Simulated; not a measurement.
**In(PH3)F3 (F₃H₃InP): single points with varied inputs**

Aim: run In(PH3)F3 (F₃H₃InP) under a spread of inputs, and see what each costs and gives.

Computed with an electronic-structure code, Gaussian basis. Level: the settings change from run to run.

1 further run of the same task is left out (set aside as unsound or not needed). Runs told in other sessions of the task aren't counted.

## 1. The relaxed structure

An earlier r2SCAN-D4/def2-SVP relaxation fixed the geometry. In takes a core potential in def2 sets; no spin-orbit term is included.

8 atoms, charge 0, spin multiplicity 1.

Atoms are counted from 1 here; the program's logs count them from 0.

Bond lengths: In1–P2 2.736 Å, In1–F6 1.958 Å, In1–F7 1.958 Å, In1–F8 1.958 Å, P2–H3 1.416 Å, P2–H4 1.416 Å, P2–H5 1.416 Å. Angles: P2–In1–F6 98.0°, P2–In1–F7 98.1°, P2–In1–F8 97.9°, F6–In1–F7 118.2°, F6–In1–F8 118.1°, F7–In1–F8 118.0°, In1–P2–H3 118.1°, In1–P2–H4 117.9°, In1–P2–H5 117.9°, H3–P2–H4 99.8°, H3–P2–H5 99.8°, H4–P2–H5 99.8°.

## 2. r2SCAN0/def2-TZVP

Options: multiplicity 3, D3(BJ) dispersion.

in.yaml reads:

```yaml
crystal:
  periodic: [false, false, false]
  atoms:
    - {symbol: In, position_ang: [-0.004299, 0.010115, -1.515437]}
    - {symbol: P, position_ang: [0.004742, -0.006889, 1.220907]}
    - {symbol: H, position_ang: [0.707966, 1.023081, 1.892029]}
    - {symbol: H, position_ang: [0.551583, -1.137706, 1.875058]}
    - {symbol: H, position_ang: [-1.241568, 0.078070, 1.888095]}
    - {symbol: F, position_ang: [1.933813, -0.014350, -1.793492]}
    - {symbol: F, position_ang: [-0.954351, 1.702311, -1.776341]}
    - {symbol: F, position_ang: [-0.997905, -1.654642, -1.790819]}
basis:
  gaussian: {orbitals: def2-TZVP}
magnetization: {spin_polarized: true, initial_magnetization: 2}
hamiltonian: {xc: {name: r2SCAN0}, dispersion: d3bj}
scf: {omitted_lower_state_checks: [starts]}
output: {forces: true}
```

Launch:

```
> dft run in.yaml --threads 4 --pin off --events-out ev --progress --plain --max-ram 3916MiB
```

The program printed, cut to the lines that bear on the results:

```text
Warning: the engine holds no damping parameters fitted to this dispersion correction and functional, so the run takes those fitted to r2scan0 beside the three-body term, which d3bj leaves out (hamiltonian.dispersion, under Limitations)
Functional definition: r2SCAN0
  name "r2SCAN0"
  cite "Bursch, Neugebauer, Ehlert & Grimme, J. Chem. Phys. 156, 134105 (2022) doi:10.1063/5.0086040"
  cite "Furness, Kaplan, Ning, Perdew & Sun, J. Phys. Chem. Lett. 11, 8208 (2020) doi:10.1021/acs.jpclett.0c02405"
  cite "Furness, Kaplan, Ning, Perdew & Sun, J. Phys. Chem. Lett. 11, 9248 (2020) doi:10.1021/acs.jpclett.0c03077"
  parent r2scan
[...]
1363 factors; their error is unknown
[...]
mean field -22658.12845668 eV, -832.6708625519 hartree, gradient 5.6e-6 eV, S^2 2.010936; 0 other end points of the search recorded, 0 dependent functions left out
[...]
reference -22658.12847766 eV, -832.6708633227 hartree; 34, 32 occupied and 164, 166 virtual orbitals, 1363 factors
Total energy: -22658.18023280 eV, -832.6727652892 hartree
Atom 0 at    -0.004299     0.010115    -1.515437 Å, force     0.001481     0.019643    -0.704053 eV/Å
Atom 1 at     0.004742    -0.006889     1.220907 Å, force     0.009469    -0.010111     2.027585 eV/Å
Atom 2 at     0.707966     1.023081     1.892029 Å, force    -0.016987    -0.019585    -0.331992 eV/Å
Atom 3 at     0.551583    -1.137706     1.875058 Å, force    -0.017213     0.033738    -0.350275 eV/Å
Atom 4 at    -1.241568     0.078070     1.888095 Å, force     0.033731    -0.003134    -0.350397 eV/Å
Atom 5 at     1.933813    -0.014350    -1.793492 Å, force     1.873255    -0.020705    -0.101237 eV/Å
Atom 6 at    -0.954351     1.702311    -1.776341 Å, force    -0.910221     1.628780    -0.085500 eV/Å
Atom 7 at    -0.997905    -1.654642    -1.790819 Å, force    -0.973516    -1.628625    -0.104132 eV/Å
Dipole moment:     0.005312    -0.014326     1.673878 e Å
Checks for a lower state left out: starts
```

It took 31 s on 4 threads of AMD EPYC 7R43, shared host; peak memory 1.1 GiB.

Largest force 2.028 eV/Å, dipole 8.04 D, ⟨S²⟩ 2.011.

## 3. PBE-QIDH/def2-SVPD

This run has a point charge of -1.00 e beside it, the search for lower states set to full.

in.yaml: that of step 2 with these lines changed.

```diff
@@ -12,6 +12,4 @@
 basis:
-  gaussian: {orbitals: def2-TZVP}
-magnetization: {spin_polarized: true, initial_magnetization: 2}
-hamiltonian: {xc: {name: r2SCAN0}, dispersion: d3bj}
-scf: {omitted_lower_state_checks: [starts]}
-output: {forces: true}
+  gaussian: {orbitals: def2-SVPD, point_charges: [{charge: -1.00, position_ang: [6.647, 0.671, 0.924]}]}
+hamiltonian: {xc: {name: PBE-QIDH}}
+scf: {lower_state_search: full}
```

Same command.

The program printed, cut to the lines that bear on the results:

```text
Functional definition: PBE-QIDH
  name "PBE-QIDH"
  cite "Brémond, Sancho-García, Pérez-Jiménez & Adamo, J. Chem. Phys. 141, 031101 (2014) doi:10.1063/1.4890314"
  cite "Perdew, Burke & Ernzerhof, Phys. Rev. Lett. 77, 3865 (1996) doi:10.1103/PhysRevLett.77.3865"
[...]
1544 factors; integrals over basis functions are off by at most 1.1e-3 eV
[...]
mean field -22623.46218041 eV, -831.3969003966 hartree, gradient 7.3e-6 eV, S^2 0.000000; 0 other end points of the search recorded, 0 dependent functions left out
12 core orbitals not correlated: weight in the atoms' cores, before any rotation towards them, 1.000 or more for the frozen orbitals, at most 0.000 for the correlated occupied ones
reference -22623.46219938 eV, -831.3969010936 hartree; 21, 21 occupied and 116, 116 virtual orbitals, 1544 factors
second order -25.87815310 eV of doubles, -0.00000000 eV of singles
Total energy: -22632.08825041 eV, -831.7139026222 hartree
```

Run time: 4 s. Hardware: 4 threads of AMD EPYC 7R43, shared host.

## 4. wB97M-V/def2-mTZVP

Options: coordinates scaled by 1.25, a grid of angular degree 11.

in.yaml reads:

```yaml
crystal:
  periodic: [false, false, false]
  atoms:
    - {symbol: In, position_ang: [-0.005374, 0.012643, -1.894296]}
    - {symbol: P, position_ang: [0.005927, -0.008611, 1.526134]}
    - {symbol: H, position_ang: [0.884958, 1.278851, 2.365036]}
    - {symbol: H, position_ang: [0.689479, -1.422132, 2.343822]}
    - {symbol: H, position_ang: [-1.551960, 0.097587, 2.360119]}
    - {symbol: F, position_ang: [2.417266, -0.017938, -2.241865]}
    - {symbol: F, position_ang: [-1.192939, 2.127889, -2.220426]}
    - {symbol: F, position_ang: [-1.247382, -2.068302, -2.238524]}
basis:
  gaussian: {orbitals: def2-mTZVP, final_grid: {core_spheres: 5, valence_spheres: 4, degree: 11}}
hamiltonian: {xc: {name: wB97M-V}}
output: {forces: true}
```

Same command.

The program printed, cut to the lines that bear on the results:

```text
Functional definition: wB97M-V
  name "wB97M-V"
  cite "Mardirossian & Head-Gordon, J. Chem. Phys. 144, 214110 (2016) doi:10.1063/1.4952647"
  cite "Becke, J. Chem. Phys. 107, 8554 (1997) doi:10.1063/1.475007"
  cite "Vydrov & Van Voorhis, J. Chem. Phys. 133, 244103 (2010) doi:10.1063/1.3521275"
  # Of w^i u^j: cxij and so on, Table III.
[...]
  gx(w, u) = 1 - cx + cx01*u + cx10*w
  gss(w, u) = css00 + css04*u^4 + css10*w + css20*w^2 + css43*w^4*u^3
  gos(w, u) = cos00 + cos10*w + (cos20 + cos21*u)*w^2 + (cos60 + cos61*u)*w^6
[...]
      + integral(e_c_pw_mod_opposite_spin*gos(b97_w_opposite, b97_u_opposite)) + vv10(b, c)
1157 factors; integrals over basis functions are off by at most 4.4e-4 eV
302 factors; integrals over basis functions are off by at most 7.8e-6 eV
[...]
mean field -22656.47145791 eV, -832.6099689704 hartree, gradient 4.6e-5 eV, S^2 0.000000; 0 other end points of the search recorded, 0 dependent functions left out
[...]
reference -22656.47154046 eV, -832.6099720039 hartree; 33, 33 occupied and 91, 91 virtual orbitals, 1157 factors
Total energy: -22656.47154046 eV, -832.6099720039 hartree
Atom 0 at    -0.005374     0.012643    -1.894296 Å, force    -0.018059     0.002566    -0.808433 eV/Å
Atom 1 at     0.005927    -0.008611     1.526134 Å, force     0.007384    -0.053685     3.789364 eV/Å
Atom 2 at     0.884958     1.278851     2.365036 Å, force    -1.853191    -2.707881    -1.595792 eV/Å
Atom 3 at     0.689479    -1.422132     2.343822 Å, force    -1.441480     2.981932    -1.542215 eV/Å
Atom 4 at    -1.551960     0.097587     2.360119 Å, force     3.296143    -0.219277    -1.570644 eV/Å
Atom 5 at     2.417266    -0.017938    -2.241865 Å, force    -3.749045     0.048372     0.607132 eV/Å
Atom 6 at    -1.192939     2.127889    -2.220426 Å, force     1.836758    -3.280164     0.548475 eV/Å
Atom 7 at    -1.247382    -2.068302    -2.238524 Å, force     1.921489     3.228138     0.572114 eV/Å
Dipole moment:     0.006068    -0.007048     1.333908 e Å
```

Run time: 3.8 s. Hardware: 4 threads of AMD EPYC 7R43, shared host.

Largest force 3.800 eV/Å, dipole 6.41 D.

## 5. wPBEh/def2-mTZVPP

This run has multiplicity 3, restricted open-shell orbitals, a grid of angular degree 11, relativity set to none, the search for lower states set to light.

in.yaml reads:

```yaml
crystal:
  periodic: [false, false, false]
  atoms:
    - {symbol: In, position_ang: [-0.004299, 0.010115, -1.515437]}
    - {symbol: P, position_ang: [0.004742, -0.006889, 1.220907]}
    - {symbol: H, position_ang: [0.707966, 1.023081, 1.892029]}
    - {symbol: H, position_ang: [0.551583, -1.137706, 1.875058]}
    - {symbol: H, position_ang: [-1.241568, 0.078070, 1.888095]}
    - {symbol: F, position_ang: [1.933813, -0.014350, -1.793492]}
    - {symbol: F, position_ang: [-0.954351, 1.702311, -1.776341]}
    - {symbol: F, position_ang: [-0.997905, -1.654642, -1.790819]}
basis:
  gaussian: {orbitals: def2-mTZVPP, final_grid: {core_spheres: 5, valence_spheres: 4, degree: 11}}
magnetization: {spin_polarized: false, initial_magnetization: 2}
hamiltonian: {xc: {name: wPBEh}, pseudopotentials: {relativity: none}}
scf: {lower_state_search: light}
output: {forces: true}
```

Launched as before.

The program printed, cut to the lines that bear on the results:

```text
Functional definition: wPBEh
  name "wPBEh"
  cite "Heyd, Scuseria & Ernzerhof, J. Chem. Phys. 118, 8207 (2003) doi:10.1063/1.1564060"
  cite "Krukau, Vydrov, Izmaylov & Scuseria, J. Chem. Phys. 125, 224106 (2006) doi:10.1063/1.2404663"
  cite "Heyd & Scuseria, J. Chem. Phys. 120, 7274 (2004) doi:10.1063/1.1668634"
  cite "Ernzerhof & Perdew, J. Chem. Phys. 109, 3313 (1998) doi:10.1063/1.476928"
  cite "Perdew, Burke & Ernzerhof, Phys. Rev. Lett. 77, 3865 (1996) doi:10.1103/PhysRevLett.77.3865"
  parent pbe
[...]
1348 factors; their error is unknown
96 factors; integrals over basis functions are off by at most 4.7e-7 eV
[...]
mean field -22652.13419289 eV, -832.4505774206 hartree, gradient 7.3e-6 eV, S^2 2.000000; 10 other end points of the search recorded, 0 dependent functions left out
[...]
reference -22652.13424989 eV, -832.4505795155 hartree; 34, 32 occupied and 116, 118 virtual orbitals, 1348 factors
Total energy: -22652.13424989 eV, -832.4505795155 hartree
Atom 0 at    -0.004299     0.010115    -1.515437 Å, force     0.131856    -0.001582    -0.335933 eV/Å
Atom 1 at     0.004742    -0.006889     1.220907 Å, force    -0.042790    -0.023700     1.727212 eV/Å
Atom 2 at     0.707966     1.023081     1.892029 Å, force     0.052473     0.082990    -0.241818 eV/Å
Atom 3 at     0.551583    -1.137706     1.875058 Å, force     0.028238    -0.076940    -0.232742 eV/Å
Atom 4 at    -1.241568     0.078070     1.888095 Å, force    -0.093084     0.011293    -0.234239 eV/Å
Atom 5 at     1.933813    -0.014350    -1.793492 Å, force     2.515801    -0.022629    -0.285558 eV/Å
Atom 6 at    -0.954351     1.702311    -1.776341 Å, force    -1.266149     2.092565    -0.184988 eV/Å
Atom 7 at    -0.997905    -1.654642    -1.790819 Å, force    -1.326344    -2.061996    -0.211935 eV/Å
Dipole moment:     0.004214    -0.011568     1.615476 e Å
```

Wall time 28 s (4 threads of AMD EPYC 7R43, shared host); peak memory 0.72 GiB.

Largest force 2.532 eV/Å, dipole 7.76 D.

## 6. The runs in one table

```tsv
level	charge	multiplicity	geometry	functions	energy (eV)	time
r2SCAN0/def2-TZVP	0	3	relaxed	198	-22658.180	31 s
PBE-QIDH/def2-SVPD	0	1	relaxed, point charge	149	-22632.088	4 s
wB97M-V/def2-mTZVP	0	1	scaled	124	-22656.472	3.8 s
wPBEh/def2-mTZVPP	0	3	relaxed	150	-22652.134	28 s
```

## 7. Summary of results

```
quantity                      value
    runs                          4
quickest  wB97M-V/def2-mTZVP, 3.8 s
 slowest    r2SCAN0/def2-TZVP, 31 s
```

What this shows: The runs differ in state or geometry as well as level, so their energies can't be set against each other. r2SCAN0/def2-TZVP took 8 times as long as wB97M-V/def2-mTZVP. The jobs differ in tasks and options as well as level.
